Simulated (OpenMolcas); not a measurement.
# Os²⁺ among point charges: CASSCF and CASPT2 levels and susceptibility, part 2 of 2

Aim: the splitting of the states of Os²⁺ in the field of 6 point charges, its lowest levels with spin-orbit coupling and its magnetic susceptibility.

OpenMolcas 26.06; ANO-RCC-VDZP, DKH2, active space 6 electrons in 5 orbitals (5d), orbitals: per spin and parity. Surroundings: 6 point charges of -1.7 e arranged as an octahedron (Oh), 1.99 Å from the ion. The steps go on from the part before.

**7. CASPT2: IPEA 0.25, imaginary shift 0.1 (closed shells correlated: 5s 5p)**

The input, a.inp:

```
>>> COPY JOB001 $Project.JobIph
&CASPT2
Multistate=5 1 2 3 4 5
NoMult
Frozen=14 16
IPEA=0.25
Imaginary=0.1
MaxIter=60
WThr=0.0 0.3 0.05
PrWF=0.5
NoMix
>>> COPY JOB002 $Project.JobIph
&CASPT2
Multistate=45 1 2 3 4 5 6 7 8 9 10 11 12 13 14 15 16 17 18 19 20 21 22
23 24 25 26 27 28 29 30 31 32 33 34 35 36 37 38 39 40 41 42 43 44 45
NoMult
Frozen=14 16
IPEA=0.25
Imaginary=0.1
MaxIter=60
WThr=0.0 0.3 0.05
PrWF=0.5
NoMix
>>> COPY JOB003 $Project.JobIph
&CASPT2
Multistate=50 1 2 3 4 5 6 7 8 9 10 11 12 13 14 15 16 17 18 19 20 21 22
23 24 25 26 27 28 29 30 31 32 33 34 35 36 37 38 39 40 41 42 43 44 45 46
47 48 49 50
NoMult
Frozen=14 16
IPEA=0.25
Imaginary=0.1
MaxIter=60
WThr=0.0 0.3 0.05
PrWF=0.5
NoMix
```

On the command line:

```
$ OMP_NUM_THREADS=1 MOLCAS_MEM=1689 MOLCAS_PROJECT=a pymolcas a.inp > a.log
```

The program printed:

```text
Orbital specifications:
      -----------------------

      Symmetry species                           1   2
                                                ag  au
      Frozen orbitals                           14  16
      Inactive orbitals                          1   3
      Active orbitals                            5   0
      Secondary orbitals                        16  13
      Deleted orbitals                           0   0
      Number of basis functions                 36  32
Type of calculation                        SS-CASPT2
      Fock operator                              state-specific
      IPEA shift                                 0.25
      Real shift                                 0.00
      Imaginary shift                            0.10
      The input orbitals will be transformed to quasi-canonical
Reference energy:      -17242.2567490524
      E2 (Non-variational):      -0.2465559998
      Shift correction:          -0.0002188279
      E2 (Variational):          -0.2467748277
      Total energy:          -17242.5035238802
      Residual norm:              0.0000005091
      Reference weight:           0.94841
      Contributions to the CASPT2 correlation energy
      Active & Virtual Only:         -0.0698084606
      One Inactive Excited:          -0.1130747053
      Two Inactive Excited:          -0.0636728339
Reference energy:      -17242.2567490524
      E2 (Non-variational):      -0.2464997026
      Shift correction:          -0.0002202142
      E2 (Variational):          -0.2467199168
      Total energy:          -17242.5034689692
      Residual norm:              0.0000004932
      Reference weight:           0.94841
      Contributions to the CASPT2 correlation energy
      Active & Virtual Only:         -0.0697703374
      One Inactive Excited:          -0.1130626795
      Two Inactive Excited:          -0.0636666857
::    CASPT2 Root  1     Total energy: -17242.50352388
::    CASPT2 Root  2     Total energy: -17242.50346897
::    CASPT2 Root  3     Total energy: -17242.50338577
::    CASPT2 Root  4     Total energy: -17242.41950351
::    CASPT2 Root  5     Total energy: -17242.41952431
Orbital specifications:
      -----------------------

      Symmetry species                           1   2
                                                ag  au
      Frozen orbitals                           14  16
      Inactive orbitals                          1   3
      Active orbitals                            5   0
      Secondary orbitals                        16  13
      Deleted orbitals                           0   0
      Number of basis functions                 36  32
Type of calculation                        SS-CASPT2
      Fock operator                              state-specific
      IPEA shift                                 0.25
      Real shift                                 0.00
      Imaginary shift                            0.10
      The input orbitals will be transformed to quasi-canonical
Reference energy:      -17242.2437647313
      E2 (Non-variational):      -0.2537998247
      Shift correction:          -0.0001958231
      E2 (Variational):          -0.2539956477
      Total energy:          -17242.4977603791
      Residual norm:              0.0000004501
      Reference weight:           0.94716
      Contributions to the CASPT2 correlation energy
      Active & Virtual Only:         -0.0754305260
      One Inactive Excited:          -0.1117593064
      Two Inactive Excited:          -0.0666099923
Reference energy:      -17242.2437647313
      E2 (Non-variational):      -0.2530792596
      Shift correction:          -0.0001866248
      E2 (Variational):          -0.2532658844
      Total energy:          -17242.4970306157
      Residual norm:              0.0000004556
      Reference weight:           0.94775
      Contributions to the CASPT2 correlation energy
      Active & Virtual Only:         -0.0750298378
      One Inactive Excited:          -0.1115476867
      Two Inactive Excited:          -0.0665017350
::    CASPT2 Root  1     Total energy: -17242.49776038
::    CASPT2 Root  2     Total energy: -17242.49703062
::    CASPT2 Root  3     Total energy: -17242.49706669
::    CASPT2 Root  4     Total energy: -17242.47900110
::    CASPT2 Root  5     Total energy: -17242.47909740
::    CASPT2 Root  6     Total energy: -17242.47905479
::    CASPT2 Root  7     Total energy: -17242.43096549
::    CASPT2 Root  8     Total energy: -17242.43113856
::    CASPT2 Root  9     Total energy: -17242.43148288
::    CASPT2 Root 10     Total energy: -17242.42721073
::    CASPT2 Root 11     Total energy: -17242.42715776
::    CASPT2 Root 12     Total energy: -17242.42717773
::    CASPT2 Root 13     Total energy: -17242.42412871
::    CASPT2 Root 14     Total energy: -17242.42431585
::    CASPT2 Root 15     Total energy: -17242.41980440
::    CASPT2 Root 16     Total energy: -17242.41988701
::    CASPT2 Root 17     Total energy: -17242.41987832
::    CASPT2 Root 18     Total energy: -17242.40890878
::    CASPT2 Root 19     Total energy: -17242.40892299
::    CASPT2 Root 20     Total energy: -17242.40894514
::    CASPT2 Root 21     Total energy: -17242.38595944
::    CASPT2 Root 22     Total energy: -17242.35703828
::    CASPT2 Root 23     Total energy: -17242.35679270
::    CASPT2 Root 24     Total energy: -17242.35703140
::    CASPT2 Root 25     Total energy: -17242.35056471
::    CASPT2 Root 26     Total energy: -17242.35058560
::    CASPT2 Root 27     Total energy: -17242.34909768
::    CASPT2 Root 28     Total energy: -17242.34906275
::    CASPT2 Root 29     Total energy: -17242.34954773
::    CASPT2 Root 30     Total energy: -17242.34446047
Orbital specifications:
      -----------------------

      Symmetry species                           1   2
                                                ag  au
      Frozen orbitals                           14  16
      Inactive orbitals                          1   3
      Active orbitals                            5   0
      Secondary orbitals                        16  13
      Deleted orbitals                           0   0
      Number of basis functions                 36  32
Type of calculation                        SS-CASPT2
      Fock operator                              state-specific
      IPEA shift                                 0.25
      Real shift                                 0.00
      Imaginary shift                            0.10
      The input orbitals will be transformed to quasi-canonical
Reference energy:      -17242.2706798265
      E2 (Non-variational):      -0.2572883475
      Shift correction:          -0.0001885547
      E2 (Variational):          -0.2574769022
      Total energy:          -17242.5281567287
      Residual norm:              0.0000000568
      Reference weight:           0.94650
      Contributions to the CASPT2 correlation energy
      Active & Virtual Only:         -0.0794734137
      One Inactive Excited:          -0.1100805217
      Two Inactive Excited:          -0.0677344121
Reference energy:      -17242.2130887094
      E2 (Non-variational):      -0.2529771109
      Shift correction:          -0.0001762408
      E2 (Variational):          -0.2531533517
      Total energy:          -17242.4662420612
      Residual norm:              0.0000005476
      Reference weight:           0.94815
      Contributions to the CASPT2 correlation energy
      Active & Virtual Only:         -0.0743854587
      One Inactive Excited:          -0.1140937383
      Two Inactive Excited:          -0.0644979139
::    CASPT2 Root  1     Total energy: -17242.52815673
::    CASPT2 Root  2     Total energy: -17242.46624206
::    CASPT2 Root  3     Total energy: -17242.46624807
::    CASPT2 Root  4     Total energy: -17242.46624496
::    CASPT2 Root  5     Total energy: -17242.43253225
::    CASPT2 Root  6     Total energy: -17242.43255304
::    CASPT2 Root  7     Total energy: -17242.43254228
::    CASPT2 Root  8     Total energy: -17242.39780278
::    CASPT2 Root  9     Total energy: -17242.39772614
::    CASPT2 Root 10     Total energy: -17242.39752551
::    CASPT2 Root 11     Total energy: -17242.39771345
::    CASPT2 Root 12     Total energy: -17242.39771485
::    CASPT2 Root 13     Total energy: -17242.39720781
::    CASPT2 Root 14     Total energy: -17242.37825486
::    CASPT2 Root 15     Total energy: -17242.37801683
::    CASPT2 Root 16     Total energy: -17242.37823473
::    CASPT2 Root 17     Total energy: -17242.37258235
::    CASPT2 Root 18     Total energy: -17242.37139735
::    CASPT2 Root 19     Total energy: -17242.37145660
::    CASPT2 Root 20     Total energy: -17242.37125994
::    CASPT2 Root 21     Total energy: -17242.34678720
::    CASPT2 Root 22     Total energy: -17242.34673766
::    CASPT2 Root 23     Total energy: -17242.33046791
::    CASPT2 Root 24     Total energy: -17242.33043761
::    CASPT2 Root 25     Total energy: -17242.33047829
::    CASPT2 Root 26     Total energy: -17242.31539437
::    CASPT2 Root 27     Total energy: -17242.31517520
::    CASPT2 Root 28     Total energy: -17242.31497284
::    CASPT2 Root 29     Total energy: -17242.31283207
::    CASPT2 Root 30     Total energy: -17242.30597740
```

This run: 12 s of run time, 1 thread of Arm Neoverse V1, shared host.

SS-CASPT2: lowest energy less the reference's lowest, -0.2575 hartree; reference weights 0.932 to 0.952.

States without spin-orbit coupling:

```csv
state,degeneracy,E (cm-1),free-ion L (%)
1A1,1,0,G (53)
5T2,3,5420,D (100)
3T1,3,6775,H (45)
3T2,3,10777,G (36)
1T1,3,13588,I (58)
1T2,3,20985,I (48)
3T1,3,21280,H (69)
3T2,3,22161,H (48)
3E,2,22811,G (50)
3T1,3,23769,G (46)
5E,2,23844,D (100)
3T2,3,26168,D (53)
1E,2,28618,G (73)
1T2,3,28643,I (51)
1A1,1,28740,I (51)
3A2,1,31209,F (100)
1T1,3,32919,G (47)
1A2,1,34145,I (56)
1T2,3,34410,F (32)
3T1,3,37575,H (56)
3E,2,38975,H (66)
3T2,3,39269,F (44)
1E,2,39811,D (56)
3T1,3,40137,F (39)
```

With spin-orbit coupling:

| E (cm-1) | Degeneracy | Label | 2S+1 |
| --- | --- | --- | --- |
| 0 | 1 | A1 | 1 |
| 5290 | 2 | E | 3 |
| 6090 | 3 | T1 | 5 |
| 6440 | 3 | T2 | 5 |
| 8260 | 3 | T2 | 5 |
| 9790 | 1 | A1 | 5 |
| 9870 | 3 | T1 | 5 |
| 12740 | 2 | E | 3 |
| 13710 | 3 | T1 | 3 |
| 14960 | 3 | T2 | 5 |
| 16000 | 2 | E | 3 |
| 17080 | 3 | T1 | 3 |
| 17160 | 3 | T2 | 3 |
| 17520 | 1 | A2 | 3 |
| 19000 | 3 | T1 | 3 |
| 19140 | 1 | A1 | 3 |
| 22630 | 3 | T2 | 3 |
| 22980 | 2 | E | 3 |
| 24620 | 1 | A1 | 3 |
| 25170 | 3 | T2 | 3 |
| 25220 | 3 | T1 | 3 |
| 25420 | 2 | E | 3 |
| 25700 | 1 | A2 | 3 |
| 26200 | 3 | T2 | 3 |

Powder χT (cm³ K/mol): 0.00 at 2 K, 0.00 at 5 K, 0.00 at 10 K, 0.01 at 20 K, 0.02 at 50 K, 0.04 at 100 K, 0.07 at 150 K, 0.09 at 200 K, 0.11 at 250 K, 0.13 at 300 K.

**8. The methods side by side**

A. CASSCF
B. SS-CASPT2, IPEA 0.25, imaginary shift 0.1 (closed shells correlated: 5s 5p)

```csv
method,ground state,first state of that spin (cm-1),first gap with spin-orbit (cm-1),χT at 300 K
A,1A1,1T1 12640,4213.1,0.16
B,1A1,1T1 13590,5292.4,0.13
```

**9. Results**

The summary covers parts 1 to 2.

| quantity | value |
| --- | --- |
| method | SS-CASPT2, IPEA 0.25, imaginary shift 0.1 (closed shells correlated: 5s 5p) |
| spin-free ground state | 1A1, 1-fold in its orbital part |
| first state of the same spin within the active space | 1T1 at 13600 cm⁻¹ |
| lowest level | 1-fold A1 |
| next level | 5292.4 cm⁻¹ |
| χT at 300 K | 0.13 cm³ K/mol |
| effective moment at 300 K | 1.03 μB |

Cost by method:

```csv
method,time of its own steps,time with the reference
A. CASSCF,24 s,24 s
"B. SS-CASPT2, IPEA 0.25, imaginary shift 0.1, +5s 5p",12 s,36 s
```

Times are of one thread on a shared host.

In words: The spin-free ground state (1A1) comes to 53 % from free-ion G terms and has less than the highest spin computed. CASPT2 does not keep the components of a term degenerate, and the means are used. The field of point charges can differ much from that of real complexes. With metal d orbitals alone active, the gaps between spin states are rough; where two lie within a few thousand cm-1, their order is open. Point charges carry no covalency, so the field is a model and not that of real ligands.
